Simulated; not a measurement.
# KHg2: a trial structure relaxed, part 3 of 3

Aim: relax KHg2 from this start, structure reported for this formula (Imma, No. 74), and see where it ends.

DFT PBE, scalar-relativistic, plane waves, PAW. Earlier steps stand in the parts before.

## Step 4: Relaxation repeated

Contents of input.yaml:

```yaml
crystal:
  lattice:
    - [-2.6694344439, 4.0980968664, 4.6867945988]
    - [2.6694344439, -4.0980968664, 4.6867945988]
    - [2.6694344439, 4.0980968664, -4.6867945988]
  atoms:
    - { symbol: K, position: [0.2977051979, 0.5477051979, 0.75] }
    - { symbol: K, position: [0.7022948021, 0.4522948021, 0.25] }
    - { symbol: Hg, position: [0.1093200937, 0.16335016, 0.9459699337] }
    - { symbol: Hg, position: [0.7173802263, 0.16335016, 0.5540300663] }
    - { symbol: Hg, position: [0.2826197737, 0.83664984, 0.4459699337] }
    - { symbol: Hg, position: [0.8906799063, 0.83664984, 0.0540300663] }
basis:
  ecutwfc: 420
kpoints:
  mp_grid: { grid: [8, 8, 8] }
hamiltonian:
  xc: pbe
scf:
  occupations: { method: gaussian, width: 0.1 }
output:
  forces: true
  stress: true
  eigenvalues: true
relax:
  adjacent_minimum: "off"
  f_tol: 0.01
  max_steps: 80
  cell: { stress_tol: 0.05 }
```

Command:

```
dft run input.yaml --threads 1 --pin off --max-ram 2560MiB --backend cpu --events-out ev --progress --plain --runs-dir out
```

Log:

```text
Warning: RAYON_NUM_THREADS=1 ignored (pool sized by the plan → 1); use --threads N
Engine: dft, x86_64-unknown-linux-gnu
Pseudopotentials: kind: paw
Pseudopotential: K, paw, valence charge 9, recommended cutoff 420 eV (normal), K.paw
Pseudopotential: Hg, paw, valence charge 20, recommended cutoff 420 eV (normal), Hg.paw
Functional definition: PBE
  parameter kappa = 0.804
  parameter beta = 0.06672455060314922
  exchange = pbe_x(kappa = kappa, mu = beta*pi^2/3)
  correlation = pbe_c(beta = beta)
Crystal: 6 atoms, lattice volume = 205.087 Å³
Basis set: ecut = 420 eV, 4015 PW (Γ), exchange–correlation on 96×96×96 points (8 copies of the dense FFT grid, shifted against one another)
Bands: 59, of which v1, the nominal top of the filled ones, is band 49 counted from 1 (48 counted from 0)
Symmetry: 8 space group operations
Space group: Imma (ITA 74), of the structure as read, at distance tolerance 5.9e-5 Å
k-points: 95 of 512
Non-local potential: K, projectors of the file, l = 0: 3, l = 1: 2, l = 2: 2
Non-local potential: Hg, projectors of the file, l = 0: 3, l = 1: 2, l = 2: 2, l = 3: 1
PAW form: soft (Blöchl's): semilocal exchange-correlation on the pseudo side does not see the compensation charge
PAW one-centre angular grid: K, 110 points (default); XC on 64 Gauss nodes
PAW one-centre angular grid: Hg, 590 points (default); XC on 64 Gauss nodes
Initial density: superposition of atomic densities (neutral atoms: chi_scale 0, normalization atom), corrected by the library's trained network
Initial wavefunctions: pseudopotential atomic-orbital guess
Functional: x = pbe(κ = 0.804, μ = 0.2195149727645171), c = pbe(β = 0.06672455060314922)
SCF iter   1: F=—  HF=-58331.077861 eV  |F-HF|=—  |Δ(HF+E_count)|=         —  Δρ=9.94e-4  dr2=3.47e-3  ethr=1.77e-3  ⟨swp⟩=8.5  Hψ=21739  notcnv=0  defer=51
preconditioner: auto → LDOS  [metal: Δε(μ)=0.004 eV  Ē_g=10.929 eV  σ=0.100 eV  W_gap=0.02  n_scr=50 (ndim 8)  ℏωp=20.4 eV  f_vac=0.078  D(μ)=3.95/eV (n_scr^D=16)  β→1.0]
SCF iter   2: F=—  HF=-58331.082812 eV  |F-HF|=—  |Δ(HF+E_count)|=   4.95e-3  Δρ=1.08e-3  dr2=2.58e-3  ethr=3.54e-6  ⟨swp⟩=2.5  Hψ=10804  notcnv=0  defer=59
SCF iter   3: F=—  HF=-58331.082134 eV  |F-HF|=—  |Δ(HF+E_count)|=   6.78e-4  Δρ=2.26e-4  dr2=1.71e-4  ethr=2.63e-6  ⟨swp⟩=2.0  Hψ=9010  notcnv=0  defer=59
SCF iter   4: F=—  HF=-58331.082148 eV  |F-HF|=—  |Δ(HF+E_count)|=   1.44e-5  Δρ=6.92e-5  dr2=1.87e-5  ethr=1.75e-7  ⟨swp⟩=2.0  Hψ=8597  notcnv=0  defer=59
SCF iter   5: F=—  HF=-58331.082036 eV  |F-HF|=—  |Δ(HF+E_count)|=   1.12e-4  Δρ=3.74e-5  dr2=4.63e-6  ethr=1.91e-8  ⟨swp⟩=2.2  Hψ=8988  notcnv=0  defer=59
SCF iter   6: F=—  HF=-58331.082036 eV  |F-HF|=—  |Δ(HF+E_count)|=   8.55e-7  Δρ=1.10e-5  dr2=3.44e-7  ethr=4.73e-9  ⟨swp⟩=2.0  Hψ=7648  notcnv=0  defer=59
SCF iter   7: F=-58331.082036 eV  HF=-58331.082036 eV  |F-HF|=4.51e-9  |Δ(HF+E_count)|=   1.97e-7  Δρ=2.99e-6  dr2=1.80e-8  ethr=1.02e-10  ⟨swp⟩=11.4  Hψ=24846  notcnv=0
SCF 1 converged in 7 iterations: F = -58331.082036 eV  dr2 = 1.80e-8
relax step   1: F+E_penalty+E_count = -58331.08203571 eV  Δ(F+E_penalty+E_count) = +0.000e0 eV  max|allowed force component| = 1.179e-2 eV/Å  Δτ_max = 0.0000 Å  P = +0.017 GPa  Ω = 205.087 Å³  (7 SCF iters, dr2 threshold 1.00e-7 eV, accepted)
Crystal: 6 atoms, lattice volume = 205.158 Å³
Initial density: handed on by an earlier stage of this run
Initial wavefunctions: those handed on with the density
iter 1 solved again at ethr=1.48e-7 eV; its pass at ethr=3.10e-3 eV (dr2=1.45e-4 eV) is discarded
SCF iter   1: F=—  HF=-58331.082344 eV  |F-HF|=—  |Δ(HF+E_count)|=         —  Δρ=1.59e-4  dr2=1.30e-4  ethr=1.48e-7  ⟨swp⟩=2.5  Hψ=23907  notcnv=0
preconditioner: auto → LDOS  [metal: Δε(μ)=0.006 eV  Ē_g=10.914 eV  σ=0.100 eV  W_gap=0.03  n_scr=50 (ndim 8)  ℏωp=20.4 eV  f_vac=0.080  D(μ)=3.93/eV (n_scr^D=16)  β→1.0]
SCF iter   2: F=—  HF=-58331.082347 eV  |F-HF|=—  |Δ(HF+E_count)|=   3.70e-6  Δρ=1.67e-4  dr2=1.12e-4  ethr=1.32e-7  ⟨swp⟩=2.2  Hψ=9784  notcnv=0
SCF iter   3: F=—  HF=-58331.082318 eV  |F-HF|=—  |Δ(HF+E_count)|=   2.95e-5  Δρ=8.95e-6  dr2=2.17e-7  ethr=1.14e-7  ⟨swp⟩=2.0  Hψ=7993  notcnv=0
SCF iter   4: F=—  HF=-58331.082195 eV  |F-HF|=—  |Δ(HF+E_count)|=   1.23e-4  Δρ=4.33e-6  dr2=4.39e-8  ethr=2.22e-10  ⟨swp⟩=2.0  Hψ=9914  notcnv=0
SCF iter   5: F=—  HF=-58331.082195 eV  |F-HF|=—  |Δ(HF+E_count)|=   1.84e-8  Δρ=3.16e-6  dr2=1.94e-8  ethr=4.48e-11  ⟨swp⟩=3.0  Hψ=9191  notcnv=0
SCF iter   6: F=-58331.082195 eV  HF=-58331.082195 eV  |F-HF|=3.35e-10  |Δ(HF+E_count)|=   5.33e-9  Δρ=7.23e-7  dr2=9.55e-10  ethr=8.87e-12  ⟨swp⟩=4.2  Hψ=18075  notcnv=0
SCF 2 converged in 6 iterations: F = -58331.082195 eV  dr2 = 9.55e-10
relax step   2: F+E_penalty+E_count = -58331.08219486 eV  Δ(F+E_penalty+E_count) = -1.591e-4 eV  max|allowed force component| = 8.021e-3 eV/Å  Δτ_max = 0.0034 Å  P = +0.009 GPa  Ω = 205.158 Å³  energy of the carried Pulay correction = -1.084e-5 eV  (6 SCF iters, dr2 threshold 8.69e-9 eV, accepted)
Crystal: 6 atoms, lattice volume = 205.235 Å³
iter 1 solved again at ethr=1.82e-6 eV; its pass at ethr=3.10e-3 eV (dr2=1.79e-3 eV) is discarded
SCF iter   1: F=—  HF=-58331.082916 eV  |F-HF|=—  |Δ(HF+E_count)|=         —  Δρ=5.45e-4  dr2=1.51e-3  ethr=1.82e-6  ⟨swp⟩=2.1  Hψ=24741  notcnv=0
preconditioner: auto → LDOS  [metal: Δε(μ)=0.006 eV  Ē_g=10.910 eV  σ=0.100 eV  W_gap=0.03  n_scr=50 (ndim 8)  ℏωp=20.4 eV  f_vac=0.079  D(μ)=3.88/eV (n_scr^D=16)  β→1.0]
SCF iter   2: F=—  HF=-58331.082864 eV  |F-HF|=—  |Δ(HF+E_count)|=   5.20e-5  Δρ=5.82e-4  dr2=1.30e-3  ethr=1.54e-6  ⟨swp⟩=2.1  Hψ=8945  notcnv=0
SCF iter   3: F=—  HF=-58331.082539 eV  |F-HF|=—  |Δ(HF+E_count)|=   3.25e-4  Δρ=3.01e-5  dr2=2.15e-6  ethr=1.33e-6  ⟨swp⟩=2.0  Hψ=8562  notcnv=0
SCF iter   4: F=—  HF=-58331.082420 eV  |F-HF|=—  |Δ(HF+E_count)|=   1.19e-4  Δρ=1.26e-5  dr2=3.76e-7  ethr=2.19e-9  ⟨swp⟩=2.0  Hψ=9919  notcnv=0
SCF iter   5: F=—  HF=-58331.082421 eV  |F-HF|=—  |Δ(HF+E_count)|=   1.66e-7  Δρ=5.64e-6  dr2=9.04e-8  ethr=3.84e-10  ⟨swp⟩=2.0  Hψ=8567  notcnv=0
SCF iter   6: F=—  HF=-58331.082421 eV  |F-HF|=—  |Δ(HF+E_count)|=   9.46e-9  Δρ=1.98e-6  dr2=7.59e-9  ethr=9.23e-11  ⟨swp⟩=2.0  Hψ=8564  notcnv=0
SCF iter   7: F=—  HF=-58331.082421 eV  |F-HF|=—  |Δ(HF+E_count)|=   2.42e-9  Δρ=7.98e-7  dr2=1.25e-9  ethr=7.75e-12  ⟨swp⟩=2.0  Hψ=9895  notcnv=0
SCF iter   8: F=—  HF=-58331.082421 eV  |F-HF|=—  |Δ(HF+E_count)|=  3.93e-10  Δρ=2.44e-7  dr2=1.13e-10  ethr=1.27e-12  ⟨swp⟩=2.0  Hψ=8564  notcnv=0
SCF iter   9: F=-58331.082421 eV  HF=-58331.082421 eV  |F-HF|=7.28e-12  |Δ(HF+E_count)|=  1.09e-10  Δρ=4.22e-8  dr2=4.96e-12  ethr=1.00e-12  ⟨swp⟩=4.4  Hψ=17364  notcnv=0
SCF 3 converged in 9 iterations: F = -58331.082421 eV  dr2 = 4.96e-12
relax step   3: F+E_penalty+E_count = -58331.08242058 eV  Δ(F+E_penalty+E_count) = -2.257e-4 eV  max|allowed force component| = 1.620e-3 eV/Å  Δτ_max = 0.0103 Å  P = -0.006 GPa  Ω = 205.235 Å³  energy of the carried Pulay correction = -2.244e-5 eV  (9 SCF iters, accepted)
Initial wavefunctions: pseudopotential atomic-orbital guess (no wavefunctions were taken with the density)
iter 1 solved again at ethr=1.05e-7 eV; its pass at ethr=3.10e-3 eV (dr2=1.03e-4 eV) is discarded
SCF iter   1: F=—  HF=-58331.082308 eV  |F-HF|=—  |Δ(HF+E_count)|=         —  Δρ=6.79e-5  dr2=2.06e-7  ethr=1.05e-7  ⟨swp⟩=3.2  Hψ=36052  notcnv=0
preconditioner: auto → LDOS  [metal: Δε(μ)=0.007 eV  Ē_g=10.909 eV  σ=0.100 eV  W_gap=0.04  n_scr=50 (ndim 8)  ℏωp=20.4 eV  f_vac=0.078  D(μ)=3.88/eV (n_scr^D=16)  β→1.0]
SCF iter   2: F=—  HF=-58331.082437 eV  |F-HF|=—  |Δ(HF+E_count)|=   1.28e-4  Δρ=8.11e-7  dr2=1.41e-9  ethr=2.11e-10  ⟨swp⟩=2.3  Hψ=8805  notcnv=0
SCF iter   3: F=—  HF=-58331.082437 eV  |F-HF|=—  |Δ(HF+E_count)|=  9.82e-10  Δρ=3.42e-7  dr2=2.35e-10  ethr=1.00e-12  ⟨swp⟩=8.9  Hψ=26430  notcnv=0
SCF iter   4: F=—  HF=-58331.082437 eV  |F-HF|=—  |Δ(HF+E_count)|=  2.18e-11  Δρ=2.13e-7  dr2=1.35e-10  ethr=1.00e-12  ⟨swp⟩=4.9  Hψ=19188  notcnv=0
SCF iter   5: F=-58331.082437 eV  HF=-58331.082437 eV  |F-HF|=2.91e-11  |Δ(HF+E_count)|=  4.37e-11  Δρ=5.54e-8  dr2=1.24e-11  ethr=1.00e-12  ⟨swp⟩=3.1  Hψ=18651  notcnv=0
SCF 4 converged in 5 iterations: F = -58331.082437 eV  dr2 = 1.24e-11
relax step   4: F+E_penalty+E_count = -58331.08243664 eV  Δ(F+E_penalty+E_count) = -1.606e-5 eV  max|allowed force component| = 1.622e-3 eV/Å  Δτ_max = 0.0000 Å  P = -0.006 GPa  Ω = 205.235 Å³  stress off target by 1.30e-2 GPa  SCF on the basis re-selected at this cell (its energy is not comparable with the rows above)  (5 SCF iters)
basis re-selected at this cell: Δ(F+E_penalty+E_count) = -1.606e-5 eV, ΔP = -0.000 GPa vs the last step (what re-selecting the basis moved, of the pressure what is left beyond the Pulay correction that the steps carried, after the strain that the cell walked since its last selection, with what the two solves' SCF thresholds leave and, on support functions, any second-order correction that the steps lacked; it is no measure of the basis error at this ecutwfc). This SCF's stress stands 1.30e-2 GPa from its target on what of the cell is left free (relax.cell.stress_tol is 5.00e-2 GPa) and its largest allowed force component is 1.62e-3 eV/Å (relax.f_tol is 1.00e-2 eV/Å): within both
SCF converged after 5 iterations
Free energy (F): -58331.082437 eV
Harris-Foulkes:  -58331.082437 eV  (|F-HF|=2.91e-11)
Internal energy: -58331.063031 eV  (E = F + TS)
E sigma→0 (E₀):  -58331.072734 eV
Entropy (-TS):   -0.019406 eV (-3.234 meV/atom)
Fermi energy:    8.250897 eV
--- Per-component energies (eV) ---
  E_band       = -2249.949099
  E_kinetic    = 2925.459198
  E_local      = -15036.994677  (includes V_loc(G=0)·N_el)
  E_nonlocal   = 312.802401
  E_hartree    = 6378.967348
  E_xc         = -1152.345638
  E_vxc        = -1378.893894  (∫ρ·V_xc dr)
  E_paw        = -41343.364763  (= ΣΔE_a)
  E_vpaw       = -1830.260687  (= ΣTr[D̂ρ^β])
  E_aug_tail   = 0.003707  (compensation charges beyond the density's cutoff)
  E_ewald      = -10415.590607
  E_smearing   = -0.019406  (= −TS)
  E_closure    = 0.000000  (closes the sum)
  Σ components = -58331.082437   (vs F -58331.082437, Δ=0.00e0)
--- Forces (eV/Å), atoms counted from 1 ---
  atom   1  K      0.00000000     0.00000000    -0.00162166
  atom   2  K      0.00000000     0.00000000     0.00162166
  atom   3  Hg     0.00000000    -0.00055584     0.00027952
  atom   4  Hg     0.00000000     0.00055584     0.00027952
  atom   5  Hg     0.00000000    -0.00055584    -0.00027952
  atom   6  Hg     0.00000000     0.00055584    -0.00027952
  max |Σ_I F_I| component: 2.17e-19 eV/Å
--- Stress (GPa, compression-positive) ---
        0.002432       0.000000       0.000000
        0.000000      -0.013044       0.000000
        0.000000       0.000000      -0.008318
  P = ⅓ Tr σ = -0.0063 GPa (-0.063 kbar)
--- Band table (eV; the first three rows and the last of 95) ---
  k-point 0: bands = ["-106.8051", "-106.8047", "-106.8043", "-106.8042", "-55.2530", "-55.2528", "-55.2525", "-55.2480", "-55.2457", "-55.2446", "-55.2383", "-55.2344", "-55.2330", "-55.2291", "-55.2256", "-55.2250", "-23.0860", "-23.0780", "-6.6628", "-6.5915", "-6.5719", "-6.5717", "-6.5695", "-6.5528", "0.7397", "0.8769", "0.8853", "0.9414", "1.0459", "1.0593", "1.0650", "1.0922", "1.1864", "1.2654", "1.2915", "1.3512", "1.3602", "1.4386", "1.4523", "1.4932", "1.5637", "1.6833", "1.8308", "1.8637", "1.8909", "4.3465", "5.4328", "6.7513", "8.0442", "9.2026", "9.2190", "9.3623", "9.4321", "11.3074", "11.7268", "11.7699", "12.1096", "12.5495", "13.3054"]
  k-point 1: bands = ["-106.8051", "-106.8047", "-106.8043", "-106.8042", "-55.2529", "-55.2525", "-55.2525", "-55.2478", "-55.2460", "-55.2441", "-55.2386", "-55.2342", "-55.2338", "-55.2294", "-55.2252", "-55.2248", "-23.0856", "-23.0782", "-6.6588", "-6.5928", "-6.5756", "-6.5732", "-6.5676", "-6.5562", "0.7534", "0.8152", "0.9219", "0.9518", "1.0106", "1.0404", "1.0716", "1.0850", "1.2103", "1.2108", "1.2955", "1.3443", "1.4151", "1.4462", "1.5064", "1.5783", "1.5834", "1.6688", "1.8144", "1.8820", "1.9139", "4.3511", "5.2207", "6.5173", "8.2466", "8.8129", "9.1171", "9.2758", "9.9694", "11.4444", "11.5676", "11.7455", "12.0489", "12.7247", "13.6183"]
  k-point 2: bands = ["-106.8050", "-106.8046", "-106.8044", "-106.8043", "-55.2528", "-55.2525", "-55.2517", "-55.2470", "-55.2467", "-55.2430", "-55.2396", "-55.2357", "-55.2338", "-55.2302", "-55.2245", "-55.2243", "-23.0847", "-23.0790", "-6.6476", "-6.5962", "-6.5815", "-6.5779", "-6.5665", "-6.5638", "0.7691", "0.7805", "0.9110", "0.9476", "0.9953", "1.0007", "1.0075", "1.1380", "1.1400", "1.2451", "1.3167", "1.3277", "1.4247", "1.5225", "1.5521", "1.6173", "1.6433", "1.7297", "1.8594", "1.9615", "2.0316", "4.4107", "4.6977", "5.9974", "8.2881", "8.6287", "8.9879", "9.2563", "10.5438", "11.0737", "11.4179", "12.2057", "12.7795", "13.1874", "13.5289"]
  k-point 94: bands = ["-106.8049", "-106.8049", "-106.8045", "-106.8041", "-55.2536", "-55.2522", "-55.2511", "-55.2495", "-55.2485", "-55.2419", "-55.2345", "-55.2338", "-55.2336", "-55.2319", "-55.2297", "-55.2217", "-23.0844", "-23.0795", "-6.6737", "-6.6079", "-6.5825", "-6.5639", "-6.5569", "-6.5488", "0.7854", "0.8205", "0.8229", "0.9593", "0.9688", "1.0424", "1.0755", "1.1104", "1.1794", "1.2277", "1.3140", "1.4136", "1.4352", "1.4504", "1.4536", "1.5796", "1.6160", "1.7291", "1.7996", "1.9005", "2.8425", "3.4014", "3.9273", "6.8579", "8.4437", "8.6797", "9.3869", "11.0115", "11.1092", "11.5141", "11.9500", "12.0227", "12.6518", "13.0099", "13.0515"]
--- Relaxed structure (3 steps of the walk, 3 accepted, 1 SCFs on fresh bases) ---
  F+E_penalty+E_count = -58331.08243664 eV   max|allowed force component| = 1.622e-3 eV/Å   (the final SCF, on the basis selected at the relaxed cell)
  cell:  # Å, volume = 205.2347 Å³
    - [-2.6777872061893087, 4.086669415743153, 4.688622312657488]
    - [2.6777872061893087, -4.086669415743153, 4.688622312657488]
    - [2.6777872061893087, 4.086669415743153, -4.688622312657488]
  atoms:
    - { symbol: K, position: [0.2969597347273247, 0.5469597347273246, 0.75] }
    - { symbol: K, position: [0.7030402652726754, 0.45304026527267544, 0.25] }
    - { symbol: Hg, position: [0.11105233711480444, 0.1634160370134648, 0.9476363001013397] }
    - { symbol: Hg, position: [0.7157797369121255, 0.16341603701346474, 0.5523636998986607] }
    - { symbol: Hg, position: [0.28422026308787474, 0.8365839629865353, 0.44763630010133953] }
    - { symbol: Hg, position: [0.8889476628851959, 0.8365839629865353, 0.052363699898660465] }
```

It took 5.5 min on 1 thread of Intel Xeon Platinum 8259CL at 2.50GHz (Skylake/Cascade Lake), shared host; peak memory 1 GiB.

Step by step:

| step | E - E(step 1) (eV/cell) | largest force component (eV/Å) | pressure (GPa) | volume (Å³) |
| --- | --- | --- | --- | --- |
| 1 | 0.0000 | 0.0118 | 0.02 | 205.09 |
| 2 | -0.0002 | 0.0080 | 0.01 | 205.16 |
| 3 | -0.0004 | 0.0016 | -0.01 | 205.23 |
| 4 | -0.0004 | 0.0016 | -0.01 | 205.23 |

Step 1 is the start. Step 4 repeats the geometry before it on a plane-wave basis chosen anew for that cell, so its energy need not be comparable with the rows above.

Lengths and angles in the start's conventional setting:

|  | before | after | change |
| --- | --- | --- | --- |
| a (Å) | 5.339 | 5.356 | +0.3 % |
| b (Å) | 8.196 | 8.173 | -0.3 % |
| c (Å) | 9.374 | 9.377 | 0.0 % |
| volume (Å³/atom) | 34.18 | 34.21 | +0.1 % |
| shortest distance (Å) | 3.125 | 3.132 | +0.2 % |
| space group (0.01 Å) | Imma | Imma | same |

Forces and stress were held to the start's 8 operations: a distortion of lower symmetry was not tested.

## Step 5: Changed: occupations.method tetrahedron_uncorrected, width left out

Contents of input.yaml:

```yaml
crystal:
  lattice:
    - [-2.6777872062, 4.0866694157, 4.6886223127]
    - [2.6777872062, -4.0866694157, 4.6886223127]
    - [2.6777872062, 4.0866694157, -4.6886223127]
  atoms:
    - { symbol: K, position: [0.2969597347, 0.5469597347, 0.75] }
    - { symbol: K, position: [0.7030402653, 0.4530402653, 0.25] }
    - { symbol: Hg, position: [0.1110523371, 0.163416037, 0.9476363001] }
    - { symbol: Hg, position: [0.7157797369, 0.163416037, 0.5523636999] }
    - { symbol: Hg, position: [0.2842202631, 0.836583963, 0.4476363001] }
    - { symbol: Hg, position: [0.8889476629, 0.836583963, 0.0523636999] }
basis:
  ecutwfc: 420
kpoints:
  mp_grid: { grid: [8, 8, 8] }
hamiltonian:
  xc: pbe
scf:
  occupations: { method: tetrahedron_uncorrected }
output:
  forces: true
  eigenvalues: true
  stress: true
```

Command:

```
dft run input.yaml --threads 1 --pin off --max-ram 2560MiB --backend cpu --events-out ev --progress --plain --runs-dir out
```

Log, shortened:

```text
Warning: RAYON_NUM_THREADS=1 ignored (pool sized by the plan → 1); use --threads N
[...]
[... 4 set-up lines as earlier in the session ...]
[...]
Crystal: 6 atoms, lattice volume = 205.235 Å³
[...]
  atom   3  Hg     0.00000000    -0.02115392     0.00448462
  atom   4  Hg     0.00000000     0.02115392     0.00448462
  atom   5  Hg     0.00000000    -0.02115392    -0.00448462
  atom   6  Hg     0.00000000     0.02115392    -0.00448462
[...]
--- Stress (GPa, compression-positive) ---
        0.050733       0.000000       0.000000
        0.000000      -0.019525       0.000000
        0.000000       0.000000       0.081268
  P = ⅓ Tr σ = 0.0375 GPa (0.375 kbar)
--- Band table (eV; the first three rows and the last of 95) ---
[...]
```

Run time: 77 s. Hardware: 1 thread of Intel Xeon Platinum 8259CL at 2.50GHz (Skylake/Cascade Lake), shared host; peak memory 0.98 GiB.

| run | ending | energy change | pressure (GPa) | gap (eV) | force (eV/Å) | cycles | time |
| --- | --- | --- | --- | --- | --- | --- | --- |
| step 4 | converged | 0 | 0.0 | 0.00 | 0.00 | - | 5.5 min |
| variant | converged | +8.1 meV/atom (σ→0) | 0.0 | 0.00 | 0.02 | 7 | 77 s |

Changing the smearing moves the energy by +8.1 meV/atom (σ→0 values), and the largest force goes from 0.00 to 0.02 eV/Å.

## Step 6: Results

The summary covers parts 1 to 3. Changes of volume or cell count from the first structure of part 1.

Formation energies count from the elements, computed with the same settings in runs not shown here.

```
                          quantity                                                                      value
               cell (conventional)  a = 5.356 Å, b = 8.173 Å, c = 9.377 Å, α = 90.00°, β = 90.00°, γ = 90.00°
                       space group                                                              Imma (No. 74)
                            volume                                                              34.21 Å³/atom
                   gap on the mesh                                                               none (metal)
formation energy from the elements                                                             -0.289 eV/atom
```

**Reading.** The space group stayed Imma, and from the first guess the volume went from 30.55 to 34.21 Å³/atom. With -0.29 eV/atom it lies under the elements, which doesn't yet make it stable against other compounds of them. Spin-orbit coupling is left out for Hg.
